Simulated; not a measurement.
**Ba2HN: response to strain**

Aim: deform Ba2HN (equal xx and yy strain of +1 %) and compute stress, forces and field gradients with LAPW, PAW and all-electron datasets made for the crystal.

Program: an electronic-structure code. Level of theory: DFT PBEsol, scalar-relativistic. These are calculated values, not measurements.

**1. Starting point**

The structure is trigonal, space group R-3m (No. 166). The conventional cell has a = 4.026 Å, b = 4.026 Å, c = 20.493 Å, α = 90.00°, β = 90.00°, γ = 120.00°. Ba (site symmetry 3m) has 3 N at 2.77 Å and 3 H at 3.01 Å in its first shell of neighbours. H (site symmetry -3m) is surrounded by 6 Ba at 3.01 Å. N (site symmetry -3m) is surrounded by 6 Ba at 2.77 Å.

Coordinates:

```cif
data_structure
_symmetry_space_group_name_H-M 'P 1'
_symmetry_Int_Tables_number 1
_cell_length_a 7.2156
_cell_length_b 7.2156
_cell_length_c 7.2156
_cell_angle_alpha 32.398
_cell_angle_beta 32.398
_cell_angle_gamma 32.398
_cell_volume 95.89
loop_
_atom_site_label
_atom_site_type_symbol
_atom_site_fract_x
_atom_site_fract_y
_atom_site_fract_z
_atom_site_occupancy
Ba1 Ba 0.24004 0.24004 0.24004 1
Ba2 Ba 0.75996 0.75996 0.75996 1
H1 H 0.00000 0.00000 0.00000 1
N1 N 0.50000 0.50000 0.50000 1
```

Atoms are numbered in the order of the input: Ba1, Ba2, H3, N4.

**2. The deformed structure**

Space group R-3m before, R-3m after.

**3. LAPW, all electrons**

File input.yaml:

```yaml
crystal:
  lattice:
    - [2.033130377, 1.1738283705, 6.831]
    - [-2.033130377, 1.1738283705, 6.831]
    - [0.0, -2.347656741, 6.831]
  atoms:
    - { symbol: Ba, position: [0.24004, 0.24004, 0.24004] }
    - { symbol: Ba, position: [0.75996, 0.75996, 0.75996] }
    - { symbol: H, position: [0.0, 0.0, 0.0] }
    - { symbol: "N", position: [0.5, 0.5, 0.5] }
kpoints:
  mp_grid: { grid: [9, 9, 9] }
  band_path:
    path:
      - [0.0, 0.0, 0.0]
      - [0.5, 0.5, 0.5]
      - [0.8136477008, 0.1863522992, 0.5]
      - [0.5, -0.1863522992, 0.1863522992]
      - [0.5, 0.0, 0.0]
      - [0.0, 0.0, 0.0]
      - [0.3431761496, -0.3431761496, 0.0]
      - [0.6568238504, 0.0, 0.3431761496]
      - [0.5, 0.0, 0.5]
    npoints: 5
scf:
  occupations: { method: fermi_dirac, width: 0.01 }
hamiltonian:
  xc: pbesol
  pseudopotentials: { kind: all_electron, lapw: { basis_error: 0.001 } }
output:
  forces: true
  stress: true
  eigenvalues: true
```

On the command line:

```
dft run input.yaml --threads 1 --pin off --max-ram 4096MiB --backend cpu --events-out ev --progress --plain --runs-dir out
```

The log of the run, cut to the lines that bear on the results:

```text
LAPW: plane waves up to 6.939 Å⁻¹, error target 1.0e-3 eV per atom; small_component_spin mean_spin; H in spheres of 1.488 Å, 1 of its electrons in bands, Dirac shells []; N in spheres of 1.299 Å, 5 of its electrons in bands, Dirac shells []; Ba in spheres of 1.488 Å, 28 of its electrons [...]
Pseudopotentials: kind: all_electron
Pseudopotential: Ba, LAPW, valence charge 28, Koelling and Harmon's equation, gaussian nucleus
Pseudopotential: H, LAPW, valence charge 1, Koelling and Harmon's equation, gaussian nucleus
Pseudopotential: N, LAPW, valence charge 5, Koelling and Harmon's equation, gaussian nucleus
Functional definition: PBEsol
[...]
Crystal: 4 atoms, lattice volume = 97.815 Å³
Basis set: ecut = 183.43177117287297 eV, 555 PW (Γ), FFT grids on a1−a3, a2−a3, a3, exchange–correlation at level 2
Bands: 38, of which v1, the nominal top of the filled ones, is band 31 counted from 1 (30 counted from 0)
Symmetry: 12 space group operations
Space group: R-3m (ITA 166), of the structure as read, at distance tolerance 4.6e-5 Å
k-points: 85 of 729
[...]
SCF iter   1: F=—  HF=-444078.119956 eV  |F-HF|=—  |Δ(HF+E_count)|=         —  Δρ=6.23e-2  dr2=1.12e1  ethr=1.81e-2  ⟨swp⟩=2.0  Hψ=21865  notcnv=0
[...]
the basis was enlarged: its passes take 5.8 MiB over the memory plan, 1 of 1 planned eigensolver slots
[...]
SCF iter  14: F=-444073.280292 eV  HF=-444073.280292 eV  |F-HF|=4.66e-10  |Δ(HF+E_count)|=   1.40e-8  Δρ=4.37e-6  dr2=3.35e-8  ethr=1.64e-10  ⟨swp⟩=3.0  Hψ=10638  notcnv=0
[...]
NSCF: frozen V_eff on 41 k-points
SCF converged after 14 iterations
Free energy (F): -444073.280292 eV
[...]
E sigma→0 (E₀):  -444073.280292 eV
Fermi energy:    10.347042 eV
[...]
--- Forces (eV/Å), atoms counted from 1 ---
  atom   1  Ba    -0.00000000    -0.00000000    -0.27244299
  atom   2  Ba     0.00000000     0.00000000     0.27244299
  atom   3  H      0.00000000     0.00000000     0.00000000
  atom   4  N      0.00000000     0.00000000     0.00000000
[...]
--- Stress (GPa, compression-positive) ---
       -2.929869      -0.000000      -0.000000
       -0.000000      -2.929869      -0.000000
       -0.000000      -0.000000      -2.036576
  P = ⅓ Tr σ = -2.6321 GPa (-26.321 kbar)
--- Band table (eV; the first three rows and the last of 85) ---
[...]
```

It took 47 s on 1 thread of Intel Xeon Platinum 8488C (Sapphire Rapids), shared host; peak memory 0.67 GiB.

In short: pressure -2.63 GPa; gap 1.03 eV, indirect from T–H2 to F; largest force 0.272 eV/Å.

**4. PAW on the default files**

File input.yaml:

```yaml
crystal:
  lattice:
    - [2.033130377, 1.1738283705, 6.831]
    - [-2.033130377, 1.1738283705, 6.831]
    - [0.0, -2.347656741, 6.831]
  atoms:
    - { symbol: Ba, position: [0.24004, 0.24004, 0.24004] }
    - { symbol: Ba, position: [0.75996, 0.75996, 0.75996] }
    - { symbol: H, position: [0.0, 0.0, 0.0] }
    - { symbol: "N", position: [0.5, 0.5, 0.5] }
kpoints:
  mp_grid: { grid: [9, 9, 9] }
scf:
  occupations: { method: fermi_dirac, width: 0.01 }
hamiltonian:
  xc: pbesol
  pseudopotentials: { kind: paw }
output:
  forces: true
  stress: true
  eigenvalues: true
  efg: { contact_densities: true }
  write_density: true
  write_potential: true
  elf: true
  volumetric_format: npy
```

On the command line:

```
dft run input.yaml --threads 1 --pin off --max-ram 4096MiB --backend cpu --events-out ev --progress --plain --runs-dir out
```

The log of the run:

```text
basis.fft_grid_basis auto: the FFT boxes are laid along the combinations [[1, -1, 0], [0, 1, 0], [0, -1, 1]] of the cell's own vectors, 4.066, 7.223 and 4.066 Å long. The dense box has 30×50×30 points. Along the cell's own vectors, as sized, it would have 50×50×50, 2.78 times as many. Of the 12 symmetry operations that the crystal satisfies within crystal.symmetry.tolerance (time reversal apart; of a slab, those that keep its plane) the dense box along the cell's own vectors carries 12, and the one as laid loses 8 of those. basis.fft_grid_basis: typed keeps the cell's own vectors: state it where this run's energies or levels are differenced outside the engine with another run's, or held beside a run that keeps those vectors. Those combinations have planes normal to reciprocal vector 3, as the cell's own vectors have. Each planar average written beside output.write_density, output.write_potential has a row for each plane of the box: 30. The volumetric files lie along those combinations, not along the cell's own vectors: a cube or XSF file states them, and fields.json those of NumPy files.
Ba: output.efg is read without spin–orbit coupling, which moves field gradients at and beside such atoms by some per cent and up to a factor of two; PAW files take it under magnetization.noncollinear and magnetization.spin_orbit
Engine: dft
Pseudopotentials: kind: paw
Pseudopotential: Ba, paw, valence charge 10, recommended cutoff 420 eV (normal)
Pseudopotential: H, paw, valence charge 1, recommended cutoff 420 eV (normal)
Pseudopotential: N, paw, valence charge 5, recommended cutoff 420 eV (normal)
[... 1 set-up line as earlier in the session ...]
  exchange = pbesol_x
  correlation = pbesol_c
Crystal: 4 atoms, lattice volume = 97.815 Å³
Basis set: ecut = 420 eV, 1925 PW (Γ), FFT grids on a1−a2, a2, −a2+a3, exchange–correlation on 60×100×60 points (8 copies of the dense FFT grid, shifted against one another)
Bands: 17, of which v1, the nominal top of the filled ones, is band 13 counted from 1 (12 counted from 0)
[... 2 set-up lines as earlier in the session ...]
k-points: 85 of 729
Non-local potential: Ba, projectors of the file, l = 0: 3, l = 1: 2, l = 2: 2, l = 3: 2
Non-local potential: H, projectors of the file, l = 0: 2, l = 1: 1
Non-local potential: N, projectors of the file, l = 0: 2, l = 1: 2, l = 2: 1
PAW form: soft (Blöchl's): semilocal exchange-correlation on the pseudo side does not see the compensation charge
PAW frozen core: Ba, regenerated for the run's functional, and the local potential with it (the file was generated under x = pbe(κ = 0.804, μ = 0.2195149727645171), c = pbe(β = 0.06672455060314922))
PAW frozen core: N, regenerated for the run's functional, and the local potential with it (the file was generated under x = pbe(κ = 0.804, μ = 0.2195149727645171), c = pbe(β = 0.06672455060314922))
PAW one-centre angular grid: Ba, 194 points (default); XC on 64 Gauss nodes
PAW one-centre angular grid: H, 110 points (default); XC on 64 Gauss nodes
PAW one-centre angular grid: N, 110 points (default); XC on 64 Gauss nodes
Initial density: superposition of atomic densities (neutral atoms: chi_scale 0, normalization atom), corrected by the library's trained network
Initial wavefunctions: pseudopotential atomic-orbital guess
Functional: x = pbesol(κ = 0.804, μ = 0.12345679012345678), c = pbesol(β = 0.046)
SCF iter   1: F=—  HF=-12121.616930 eV  |F-HF|=—  |Δ(HF+E_count)|=         —  Δρ=9.02e-3  dr2=1.06e-1  ethr=1.77e-3  ⟨swp⟩=7.7  Hψ=9105  notcnv=0
preconditioner: auto → Resta (q_TF=auto, 2.188 Å⁻¹)  ε∞=3.7  [insulator: Δε(μ)=0.968 eV  Ē_g=10.748 eV  σ=0.010 eV  W_gap=1.00  n_scr=22 (ndim 8)  ℏωp=17.6 eV  f_vac=0.000  D(μ)=0.00/eV (n_scr^D=0)  ε∞_Penn≈3.7]
SCF iter   2: F=—  HF=-12121.607233 eV  |F-HF|=—  |Δ(HF+E_count)|=   9.70e-3  Δρ=6.10e-3  dr2=4.86e-2  ethr=4.07e-4  ⟨swp⟩=2.5  Hψ=2935  notcnv=0
SCF iter   3: F=—  HF=-12121.599680 eV  |F-HF|=—  |Δ(HF+E_count)|=   7.55e-3  Δρ=1.41e-3  dr2=1.92e-3  ethr=1.87e-4  ⟨swp⟩=2.2  Hψ=2156  notcnv=0
SCF iter   4: F=—  HF=-12121.599683 eV  |F-HF|=—  |Δ(HF+E_count)|=   2.16e-6  Δρ=2.64e-4  dr2=6.99e-5  ethr=7.40e-6  ⟨swp⟩=2.0  Hψ=2129  notcnv=0
SCF iter   5: F=—  HF=-12121.599718 eV  |F-HF|=—  |Δ(HF+E_count)|=   3.59e-5  Δρ=9.36e-5  dr2=8.26e-6  ethr=2.69e-7  ⟨swp⟩=3.0  Hψ=2440  notcnv=0
SCF iter   6: F=—  HF=-12121.599725 eV  |F-HF|=—  |Δ(HF+E_count)|=   6.84e-6  Δρ=1.29e-5  dr2=3.26e-7  ethr=3.18e-8  ⟨swp⟩=2.9  Hψ=2627  notcnv=0
SCF iter   7: F=-12121.599725 eV  HF=-12121.599725 eV  |F-HF|=7.31e-9  |Δ(HF+E_count)|=   1.86e-7  Δρ=3.13e-6  dr2=1.86e-8  ethr=3.85e-10  ⟨swp⟩=9.5  Hψ=11273  notcnv=0
SCF 1 converged in 7 iterations: F = -12121.599725 eV  dr2 = 1.86e-8
SCF converged after 7 iterations
Free energy (F): -12121.599725 eV
Harris-Foulkes:  -12121.599725 eV  (|F-HF|=7.31e-9)
Internal energy: -12121.599725 eV  (E = F + TS)
E sigma→0 (E₀):  -12121.599725 eV
Fermi energy:    7.964238 eV
--- Per-component energies (eV) ---
  E_band       = -88.319623
  E_kinetic    = 476.737767
  E_local      = -910.630831  (includes V_loc(G=0)·N_el)
  E_nonlocal   = 163.987502
  E_hartree    = 316.394019
  E_xc         = -402.020520
  E_vxc        = -358.675505  (∫ρ·V_xc dr)
  E_paw        = -10402.994532  (= ΣΔE_a)
  E_vpaw       = -92.527769  (= ΣTr[D̂ρ^β])
  E_aug_tail   = -0.000959  (compensation charges beyond the density's cutoff)
  E_ewald      = -1363.403138
  E_core_change = 0.330965  (= ΣΔE_core)
  E_smearing   = -0.000000  (= −TS)
  E_closure    = -0.000000  (closes the sum)
  Σ components = -12121.599725   (vs F -12121.599725, Δ=0.00e0)
--- Forces (eV/Å), atoms counted from 1 ---
  atom   1  Ba    -0.00000000    -0.00000000    -0.27363418
  atom   2  Ba     0.00000000     0.00000000     0.27363418
  atom   3  H     -0.00000000     0.00000000    -0.00000000
  atom   4  N      0.00000000    -0.00000000     0.00000000
  max |Σ_I F_I| component: 5.55e-17 eV/Å
--- Stress (GPa, compression-positive) ---
       -2.936089      -0.000000      -0.000000
       -0.000000      -2.936089      -0.000000
       -0.000000      -0.000000      -2.043645
  P = ⅓ Tr σ = -2.6386 GPa (-26.386 kbar)
--- PAW observables at the nuclei: V_zz in 10²¹ V/m², potentials from the cell's mean, atoms counted from 1 ---
  atom   1  Ba V_zz =    +4.047737   η = 0.0000   by run symmetry: allowed
            electrostatic potential = -9623.153595 V   contact ρ = 2062654.143781 e/Å³
  atom   2  Ba V_zz =    +4.047737   η = 0.0000   by run symmetry: allowed
            electrostatic potential = -9623.153595 V   contact ρ = 2062654.143781 e/Å³
  atom   3  H  V_zz =    +0.025849   η = 0.0000   by run symmetry: allowed
            electrostatic potential = -44.555592 V   contact ρ = 2.479294 e/Å³
  atom   4  N  V_zz =    +0.322264   η = 0.0000   by run symmetry: allowed
            electrostatic potential = -516.915690 V   contact ρ = 1407.377507 e/Å³
--- Band table (eV; the first three rows and the last of 85) ---
  k-point 0: bands = ["-19.4975", "-19.3299", "-5.9226", "-4.3045", "-4.3045", "-4.2041", "-4.1758", "-4.1758", "-2.5245", "4.5272", "5.9173", "6.7733", "6.7733", "10.5058", "10.7265", "10.9175", "10.9175"]
  k-point 1: bands = ["-19.4814", "-19.3234", "-5.8825", "-4.4564", "-4.3464", "-4.3409", "-4.2032", "-4.1916", "-2.4278", "4.5167", "6.1134", "6.8299", "6.9182", "10.1075", "10.6384", "10.8828", "11.0371"]
  k-point 2: bands = ["-19.4390", "-19.3084", "-5.8078", "-4.7974", "-4.6156", "-4.4263", "-4.2470", "-4.2363", "-2.3202", "4.6352", "6.4944", "6.9523", "7.0350", "9.5976", "10.0797", "10.7692", "11.3407"]
  k-point 84: bands = ["-19.4604", "-19.3456", "-5.7315", "-4.6179", "-4.3726", "-4.3340", "-4.2765", "-4.1992", "-2.3292", "4.5568", "6.5731", "6.7453", "6.8462", "9.3405", "9.9199", "11.1059", "11.2954"]
```

It took 8.2 s on 1 thread of Intel Xeon Platinum 8488C (Sapphire Rapids), shared host; peak memory 0.56 GiB.

This run gives: pressure -2.64 GPa; gap on the k mesh 1.12 eV (an odd mesh misses the zone boundary); largest force 0.274 eV/Å; Vzz Ba1 4.05 (η = 0.00), H3 0.03 (η = 0.00), N4 0.32 (η = 0.00) (10²¹ V/m²).

The fields are shown in the conventional cell of this run's space group, carried over from its grid by interpolation.

Density in a lattice plane of the grid's cell (edges 4.07 and 20.49 Å, at 0.000 of the third edge), which holds Ba and H and N.

Ten even steps from '0' (0.02 e/Å³) to '9' (3.50 e/Å³):
```
000000
000100
000000
310001
130003
000000
000000
000000
000000
930003
000000
000000
000000
000000
130003
310001
000000
000100
000000
400000
```
Columns run along the first of these edges and rows up along the second, over one cell in 6 and 20 even steps from the bottom left corner. Atoms in the plane (fractional): Ba at (0.00, 0.24), Ba at (0.00, 0.76), H at (0.00, 0.00), N at (0.00, 0.50).

ELF in the same plane.

Values, 12 rows by 6 columns:
```
0.04 0.04 0.39 0.65 0.39 0.04
0.16 0.08 0.34 0.52 0.34 0.08
0.02 0.81 0.39 0.03 0.39 0.82
0.03 0.04 0.27 0.57 0.27 0.04
0.29 0.08 0.39 0.76 0.39 0.08
0.01 0.82 0.35 0.04 0.35 0.82
0.29 0.08 0.39 0.76 0.39 0.08
0.03 0.04 0.27 0.57 0.27 0.04
0.02 0.82 0.39 0.03 0.39 0.81
0.16 0.08 0.34 0.52 0.34 0.08
0.04 0.04 0.39 0.65 0.39 0.04
1.00 0.99 0.31 0.02 0.31 0.99
```
Columns run along the first of these edges and rows up along the second, over one cell in 6 and 12 even steps from the bottom left corner. Atoms in the plane (fractional): Ba at (0.00, 0.24), Ba at (0.00, 0.76), H at (0.00, 0.00), N at (0.00, 0.50).

Both are smooth fields of the valence electrons: close to the nuclei they are not physical.

The highest ELF values outside the cores: 1.00 at H; 0.83 in the shell around N, 0.7 Å from N.

[end of part 1 of 2]
